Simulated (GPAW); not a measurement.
ZrTi:

```xyz
2
Lattice="3.1090 0.0000 0.0000 -1.5545 2.6925 0.0000 0.0000 0.0000 4.9205" Properties=species:S:1:pos:R:3 pbc="T T T"
Zr    2.6337    0.3662    0.0009
Ti    0.4753    1.4287    2.4593
```

The cell comes from a database or a generator and needn't be the stable form of this composition.

The cell isn't the ideal one: atom 1 moved 1.20 Å.

| Quantity | Value |
| --- | --- |
| Program | GPAW 26.7.0 |
| Task | relaxation of the atoms |
| Functional | PBE |
| Dispersion | D3(BJ) |
| Potentials or basis | GPAW PAW data sets (gpaw-data 1.2.1) |
| Cutoff | 600 eV |
| Basis | pw |
| k mesh | 8 × 8 × 5 |
| Occupations | fermi-dirac, width 0.05 eV |
| Spin | no spin polarisation |

At the start: volume 20.59 Å³/atom.

Where does the relaxation end?

Over 5 steps the energy falls by 69.8 meV/atom; space group P-6m2 (No. 187, to 0.05 Å).

Step by step:
```tsv
step	energy change (eV)	largest force (eV/Å)
1	0.0000	0.2943
2	-0.1192	0.2012
3	-0.1276	0.1591
4	-0.1394	0.0232
5	-0.1396	0.0042
```

Final structure:
```yaml
crystal:
  lattice:
    - [3.10899, 0.00000, 0.00000]
    - [-1.55450, 2.69247, 0.00000]
    - [0.00000, 0.00000, 4.92047]
  atoms:
    - { symbol: Zr, position: [0.83275, 0.16680, 0.00018] }
    - { symbol: Ti, position: [0.50094, 0.50007, 0.49982] }
```

Caveat: the real-space grid changes only in steps as the cell moves; pairwise dispersion overbinds metals, which lowers pressure and volume.

Timing: the PBE+D3(BJ) relaxation behind this (2 atoms in its input) took 8.9 min (wall time) on one thread of Arm Neoverse V1. The host was shared, so the time is rough.
